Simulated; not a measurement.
**CH₇NOSi₂: single points with varied inputs**

How do the results and run time of CH₇NOSi₂ respond when the settings are drawn wide?

The runs use an electronic-structure code, Gaussian basis; the settings change from run to run.

## 1. The relaxed structure

An earlier PBE0-D4 in a triple-zeta def2 set relaxation fixed the geometry.

SMILES `C=N[SiH2]O[SiH3]`, 12 atoms, charge 0, spin multiplicity 1.

Atoms are counted from 1 here; the program's logs count them from 0.

Bond lengths: C1–N2 1.257 Å, C1–H6 1.096 Å, C1–H7 1.101 Å, N2–Si3 1.727 Å, Si3–O4 1.637 Å, Si3–H8 1.480 Å, Si3–H9 1.483 Å, O4–Si5 1.634 Å, Si5–H10 1.486 Å, Si5–H11 1.484 Å, Si5–H12 1.487 Å. Angles: N2–C1–H6 120.3°, N2–C1–H7 124.1°, H6–C1–H7 115.6°, C1–N2–Si3 126.9°, N2–Si3–O4 113.5°, N2–Si3–H8 107.0°, N2–Si3–H9 107.0°, O4–Si3–H8 108.4°, O4–Si3–H9 109.5°, H8–Si3–H9 111.4°, Si3–O4–Si5 147.6°, O4–Si5–H10 109.0°, O4–Si5–H11 109.4°, O4–Si5–H12 110.3°, H10–Si5–H11 109.3°, H10–Si5–H12 109.3°, H11–Si5–H12 109.4°.

## 2. CAM-B3LYP/def2-mTZVP

This run has charge -1, multiplicity 2, D4 dispersion.

The input, in.yaml:

```yaml
crystal:
  periodic: [false, false, false]
  atoms:
    - {symbol: C, position_ang: [-1.686658, 1.581339, 0.455429]}
    - {symbol: N, position_ang: [-1.445577, 1.272247, -0.738532]}
    - {symbol: Si, position_ang: [-0.427291, -0.008010, -1.292505]}
    - {symbol: O, position_ang: [0.255213, -0.869910, -0.079984]}
    - {symbol: Si, position_ang: [1.603765, -1.219316, 0.773754]}
    - {symbol: H, position_ang: [-2.354419, 2.419580, 0.686599]}
    - {symbol: H, position_ang: [-1.264538, 1.056184, 1.325664]}
    - {symbol: H, position_ang: [-1.273784, -0.918568, -2.094645]}
    - {symbol: H, position_ang: [0.636319, 0.612302, -2.119523]}
    - {symbol: H, position_ang: [1.398477, -0.818191, 2.189266]}
    - {symbol: H, position_ang: [1.864154, -2.678848, 0.709202]}
    - {symbol: H, position_ang: [2.771442, -0.484009, 0.219274]}
basis:
  gaussian: {orbitals: def2-mTZVP}
total_charge: -1
magnetization: {spin_polarized: true, initial_magnetization: 1}
hamiltonian: {xc: {name: CAM-B3LYP}, dispersion: d4}
output: {forces: true}
```

Run with:

```console
> dft run in.yaml --threads 4 --pin off --events-out ev --progress --plain --max-ram 10444MiB
```

The log of the run (excerpt; [...] marks lines left out):

```text
Functional definition: CAM-B3LYP
  name "CAM-B3LYP"
  cite "Yanai, Tew & Handy, Chem. Phys. Lett. 393, 51 (2004) doi:10.1016/j.cplett.2004.06.011"
  cite "Iikura, Tsuneda, Yanai & Hirao, J. Chem. Phys. 115, 3540 (2001) doi:10.1063/1.1383587"
  cite "Becke, Phys. Rev. A 38, 3098 (1988) doi:10.1103/PhysRevA.38.3098"
  cite "Lee, Yang & Parr, Phys. Rev. B 37, 785 (1988) doi:10.1103/PhysRevB.37.785"
  cite "Vosko, Wilk & Nusair, Can. J. Phys. 58, 1200 (1980) doi:10.1139/p80-159"
[...]
  # Exact exchange under (alpha + beta erf(omega r))/r, Becke's under what is left of 1/r.
[...]
1159 factors; integrals over basis functions are off by at most 1.2e-3 eV
399 factors; integrals over basis functions are off by at most 1.0e-5 eV
[...]
mean field -20444.17461386 eV, -751.3095595002 hartree, gradient 1.4e-5 eV, S^2 0.753296; 2 other end points of the search recorded, 0 dependent functions left out
[...]
reference -20444.17476218 eV, -751.3095649509 hartree; 29, 28 occupied and 98, 99 virtual orbitals, 1159 factors
Total energy: -20444.44868661 eV, -751.3196314878 hartree
Atom 0 at    -1.686658     1.581339     0.455429 Å, force    -1.240258     1.698376     5.674831 eV/Å
Atom 1 at    -1.445577     1.272247    -0.738532 Å, force     2.491703    -3.303036    -6.339581 eV/Å
Atom 2 at    -0.427291    -0.008010    -1.292505 Å, force    -2.788366     3.389065     0.427011 eV/Å
Atom 3 at     0.255213    -0.869910    -0.079984 Å, force     1.210150    -1.120077     0.834694 eV/Å
Atom 4 at     1.603765    -1.219316     0.773754 Å, force    -0.886315     0.515147    -0.457717 eV/Å
Atom 5 at    -2.354419     2.419580     0.686599 Å, force     0.016521     0.017649     0.188409 eV/Å
Atom 6 at    -1.264538     1.056184     1.325664 Å, force    -0.084886     0.091297     0.164717 eV/Å
Atom 7 at    -1.273784    -0.918568    -2.094645 Å, force     0.363307    -0.536728    -0.363193 eV/Å
Atom 8 at     0.636319     0.612302    -2.119523 Å, force     0.513697    -0.475296    -0.302358 eV/Å
Atom 9 at     1.398477    -0.818191     2.189266 Å, force     0.165247    -0.120575    -0.017276 eV/Å
Atom 10 at     1.864154    -2.678848     0.709202 Å, force     0.130579    -0.029187     0.074773 eV/Å
Atom 11 at     2.771442    -0.484009     0.219274 Å, force     0.108621    -0.126634     0.115691 eV/Å
Dipole moment:     1.208555    -1.114554     0.224790 e Å
```

It took 3.3 s on 4 threads, shared host; peak memory 0.48 GiB.

Largest force 7.570 eV/Å, ⟨S²⟩ 0.753.

## 3. RPBE/aug-cc-pVTZ

This run has multiplicity 3, D4 dispersion.

in.yaml, as its differences from that of step 2:

```diff
@@ -16,6 +16,5 @@
 basis:
-  gaussian: {orbitals: def2-mTZVP}
-total_charge: -1
-magnetization: {spin_polarized: true, initial_magnetization: 1}
-hamiltonian: {xc: {name: CAM-B3LYP}, dispersion: d4}
+  gaussian: {orbitals: aug-cc-pVTZ}
+magnetization: {spin_polarized: true, initial_magnetization: 2}
+hamiltonian: {xc: {name: RPBE}, dispersion: d4}
 output: {forces: true}
```

Same command.

The log of the run (excerpt; [...] marks lines left out):

```text
Functional definition: RPBE
  name "RPBE"
  cite "Hammer, Hansen & Nørskov, Phys. Rev. B 59, 7413 (1999) doi:10.1103/PhysRevB.59.7413"
  cite "Perdew, Burke & Ernzerhof, Phys. Rev. Lett. 77, 3865 (1996) doi:10.1103/PhysRevLett.77.3865"
[...]
1737 factors; their error is unknown
[...]
mean field -20442.30507144 eV, -751.2408550832 hartree, gradient 2.8e-5 eV, S^2 2.004655; 4 other end points of the search recorded, 0 dependent functions left out
[...]
reference -20442.30517078 eV, -751.2408587342 hartree; 29, 27 occupied and 370, 372 virtual orbitals, 1737 factors
Total energy: -20443.23693839 eV, -751.2751005620 hartree
Atom 0 at    -1.686658     1.581339     0.455429 Å, force    -1.696444     2.178962     4.443546 eV/Å
Atom 1 at    -1.445577     1.272247    -0.738532 Å, force     1.470807    -1.848939    -3.072238 eV/Å
Atom 2 at    -0.427291    -0.008010    -1.292505 Å, force     0.069537    -0.055494    -1.716420 eV/Å
Atom 3 at     0.255213    -0.869910    -0.079984 Å, force    -0.934275     0.142089    -0.064380 eV/Å
Atom 4 at     1.603765    -1.219316     0.773754 Å, force     0.762695    -0.057331     0.516518 eV/Å
Atom 5 at    -2.354419     2.419580     0.686599 Å, force    -0.046078     0.073938     0.224491 eV/Å
Atom 6 at    -1.264538     1.056184     1.325664 Å, force     0.001701    -0.038405    -0.063919 eV/Å
Atom 7 at    -1.273784    -0.918568    -2.094645 Å, force    -0.051768    -0.303209    -0.165102 eV/Å
Atom 8 at     0.636319     0.612302    -2.119523 Å, force     0.296701    -0.021635    -0.189437 eV/Å
Atom 9 at     1.398477    -0.818191     2.189266 Å, force    -0.040684     0.058321     0.216777 eV/Å
Atom 10 at     1.864154    -2.678848     0.709202 Å, force    -0.004868    -0.236405    -0.038066 eV/Å
Atom 11 at     2.771442    -0.484009     0.219274 Å, force     0.172676     0.108108    -0.091771 eV/Å
Dipole moment:     0.141544    -0.084969     0.052846 e Å
```

It took 10 s on 4 threads, shared host; peak memory 1.3 GiB.

Largest force 5.232 eV/Å, dipole 0.83 D, ⟨S²⟩ 2.005.

## 4. SVWN5/aug-pcseg-2

Set apart from the defaults: the search for lower states set to full.

in.yaml, as its differences from that of step 3:

```diff
@@ -16,5 +16,4 @@
 basis:
-  gaussian: {orbitals: aug-cc-pVTZ}
-magnetization: {spin_polarized: true, initial_magnetization: 2}
-hamiltonian: {xc: {name: RPBE}, dispersion: d4}
-output: {forces: true}
+  gaussian: {orbitals: aug-pcseg-2}
+hamiltonian: {xc: {name: SVWN5}}
+scf: {lower_state_search: full}
```

Same command.

The log of the run:

```text
Functional definition: SVWN5
  name "SVWN5"
  cite "Dirac, Proc. Camb. Phil. Soc. 26, 376 (1930) doi:10.1017/S0305004100016108"
  cite "Slater, Phys. Rev. 81, 385 (1951) doi:10.1103/PhysRev.81.385"
  cite "Vosko, Wilk & Nusair, Can. J. Phys. 58, 1200 (1980) doi:10.1139/p80-159"
  exchange = slater_x
  correlation = vwn5_c
1678 factors; their error is unknown
mean field evaluation 1: about -20332.7930 eV, gradient 8.8e1 eV
mean field evaluation 2: about -20229.5532 eV, gradient 2.0e2 eV
mean field evaluation 4: about -20345.4249 eV, gradient 3.3e1 eV
mean field evaluation 8: about -20347.6593 eV, gradient 2.3e-1 eV
mean field evaluation 16: about -20347.6101 eV, gradient 5.3e-4 eV
mean field -20347.61012411 eV, -747.7608799555 hartree, gradient 7.2e-5 eV, S^2 0.000000; 0 other end points of the search recorded, 0 dependent functions left out
reference -20347.61020220 eV, -747.7608828252 hartree; 28, 28 occupied and 371, 371 virtual orbitals, 1678 factors
Total energy: -20347.61020220 eV, -747.7608828252 hartree
```

Wall time 2.2 s (4 threads, shared host); peak memory 0.97 GiB.

## 5. r2SCAN0/6-31G*

This run has atoms shaken by 0.15 Å.

The input, in.yaml:

```yaml
crystal:
  periodic: [false, false, false]
  atoms:
    - {symbol: C, position_ang: [-1.730710, 1.618657, 0.415434]}
    - {symbol: N, position_ang: [-1.538258, 1.345423, -0.830680]}
    - {symbol: Si, position_ang: [-0.746620, -0.210565, -1.202508]}
    - {symbol: O, position_ang: [-0.017463, -0.764732, -0.065517]}
    - {symbol: Si, position_ang: [1.507128, -1.200263, 0.483373]}
    - {symbol: H, position_ang: [-2.243804, 2.241012, 0.427531]}
    - {symbol: H, position_ang: [-1.202888, 0.949140, 1.564997]}
    - {symbol: H, position_ang: [-1.633687, -0.964543, -2.120481]}
    - {symbol: H, position_ang: [0.734388, 0.452306, -1.936228]}
    - {symbol: H, position_ang: [1.352096, -0.943401, 2.164883]}
    - {symbol: H, position_ang: [1.690044, -2.607001, 0.999492]}
    - {symbol: H, position_ang: [2.591620, -0.474552, 0.312449]}
basis:
  gaussian: {orbitals: "6-31G*"}
hamiltonian: {xc: {name: r2SCAN0}}
```

Same command.

The log of the run (excerpt; [...] marks lines left out):

```text
Functional definition: r2SCAN0
  name "r2SCAN0"
  cite "Bursch, Neugebauer, Ehlert & Grimme, J. Chem. Phys. 156, 134105 (2022) doi:10.1063/5.0086040"
  cite "Furness, Kaplan, Ning, Perdew & Sun, J. Phys. Chem. Lett. 11, 8208 (2020) doi:10.1021/acs.jpclett.0c02405"
  cite "Furness, Kaplan, Ning, Perdew & Sun, J. Phys. Chem. Lett. 11, 9248 (2020) doi:10.1021/acs.jpclett.0c03077"
  parent r2scan
[...]
961 factors; integrals over basis functions are off by at most 1.2e-3 eV
[...]
mean field -20431.68107533 eV, -750.8504304277 hartree, gradient 3.3e-5 eV, S^2 0.000000; 0 other end points of the search recorded, 0 dependent functions left out
reference -20431.68108424 eV, -750.8504307551 hartree; 28, 28 occupied and 69, 69 virtual orbitals, 961 factors
Total energy: -20431.68108424 eV, -750.8504307551 hartree
```

It took 1.1 s on 4 threads, shared host.

## 6. B2GP-PLYP/6-31G*

Set apart from the defaults: atoms shaken by 0.15 Å, high accuracy, the search for lower states set to full.

The input, in.yaml:

```yaml
crystal:
  periodic: [false, false, false]
  atoms:
    - {symbol: C, position_ang: [-1.584754, 1.678426, 0.398412]}
    - {symbol: N, position_ang: [-1.004087, 1.144101, -0.830274]}
    - {symbol: Si, position_ang: [-0.209155, 0.159272, -1.240707]}
    - {symbol: O, position_ang: [0.443579, -0.927831, 0.116322]}
    - {symbol: Si, position_ang: [1.705681, -1.186432, 0.816445]}
    - {symbol: H, position_ang: [-2.488884, 2.471327, 0.804500]}
    - {symbol: H, position_ang: [-1.220007, 1.223938, 1.442694]}
    - {symbol: H, position_ang: [-1.363647, -1.110271, -2.143514]}
    - {symbol: H, position_ang: [0.568000, 0.436057, -2.194661]}
    - {symbol: H, position_ang: [1.329020, -0.686980, 2.300160]}
    - {symbol: H, position_ang: [1.935118, -2.890723, 0.849215]}
    - {symbol: H, position_ang: [2.651369, -0.471753, 0.162418]}
basis:
  gaussian: {orbitals: "6-31G*"}
hamiltonian: {xc: {name: B2GP-PLYP}}
accuracy: high
scf: {lower_state_search: full}
output: {forces: true}
```

The command is unchanged.

The log of the run (excerpt; [...] marks lines left out):

```text
Functional definition: B2GP-PLYP
  name "B2GP-PLYP"
  cite "Karton, Tarnopolsky, Lamère, Schatz & Martin, J. Phys. Chem. A 112, 12868 (2008) doi:10.1021/jp801805p"
  cite "Becke, Phys. Rev. A 38, 3098 (1988) doi:10.1103/PhysRevA.38.3098"
  cite "Lee, Yang & Parr, Phys. Rev. B 37, 785 (1988) doi:10.1103/PhysRevB.37.785"
[...]
2230 factors; integrals over basis functions are off by at most 4.9e-9 eV
[...]
mean field -20410.93190860 eV, -750.0879126146 hartree, gradient 9.3e-8 eV, S^2 0.000000; 0 other end points of the search recorded, 0 dependent functions left out; unrestricted orbitals would lower it
13 core orbitals not correlated: weight in the atoms' cores, before any rotation towards them, 1.000 or more for the frozen orbitals, at most 0.000 for the correlated occupied ones
[...]
Atom 2 at    -0.209155     0.159272    -1.240707 Å, force    11.218262   -27.344421    -4.058295 eV/Å
Atom 3 at     0.443579    -0.927831     0.116322 Å, force    -8.940732     3.657232    -7.414940 eV/Å
Atom 4 at     1.705681    -1.186432     0.816445 Å, force     3.942202    -5.167225     7.193924 eV/Å
Atom 5 at    -2.488884     2.471327     0.804500 Å, force     2.493449    -1.917363    -2.886095 eV/Å
Atom 6 at    -1.220007     1.223938     1.442694 Å, force    -0.262281     0.618198    -2.751901 eV/Å
Atom 7 at    -1.363647    -1.110271    -2.143514 Å, force     1.753118     1.913032     1.446163 eV/Å
Atom 8 at     0.568000     0.436057    -2.194661 Å, force     4.902620     1.464387    -4.636340 eV/Å
Atom 9 at     1.329020    -0.686980     2.300160 Å, force     1.251344    -0.581950    -1.158006 eV/Å
Atom 10 at     1.935118    -2.890723     0.849215 Å, force     0.186656     2.632402     0.098177 eV/Å
Atom 11 at     2.651369    -0.471753     0.162418 Å, force     3.092025     1.477339    -1.042606 eV/Å
Dipole moment:    -0.194513     0.897526     0.248920 e Å
```

Run time: 7.5 s. Hardware: 4 threads, shared host; peak memory 0.54 GiB.

Largest force 36.897 eV/Å, dipole 4.57 D.

(Part 1 of 2 ends here.)
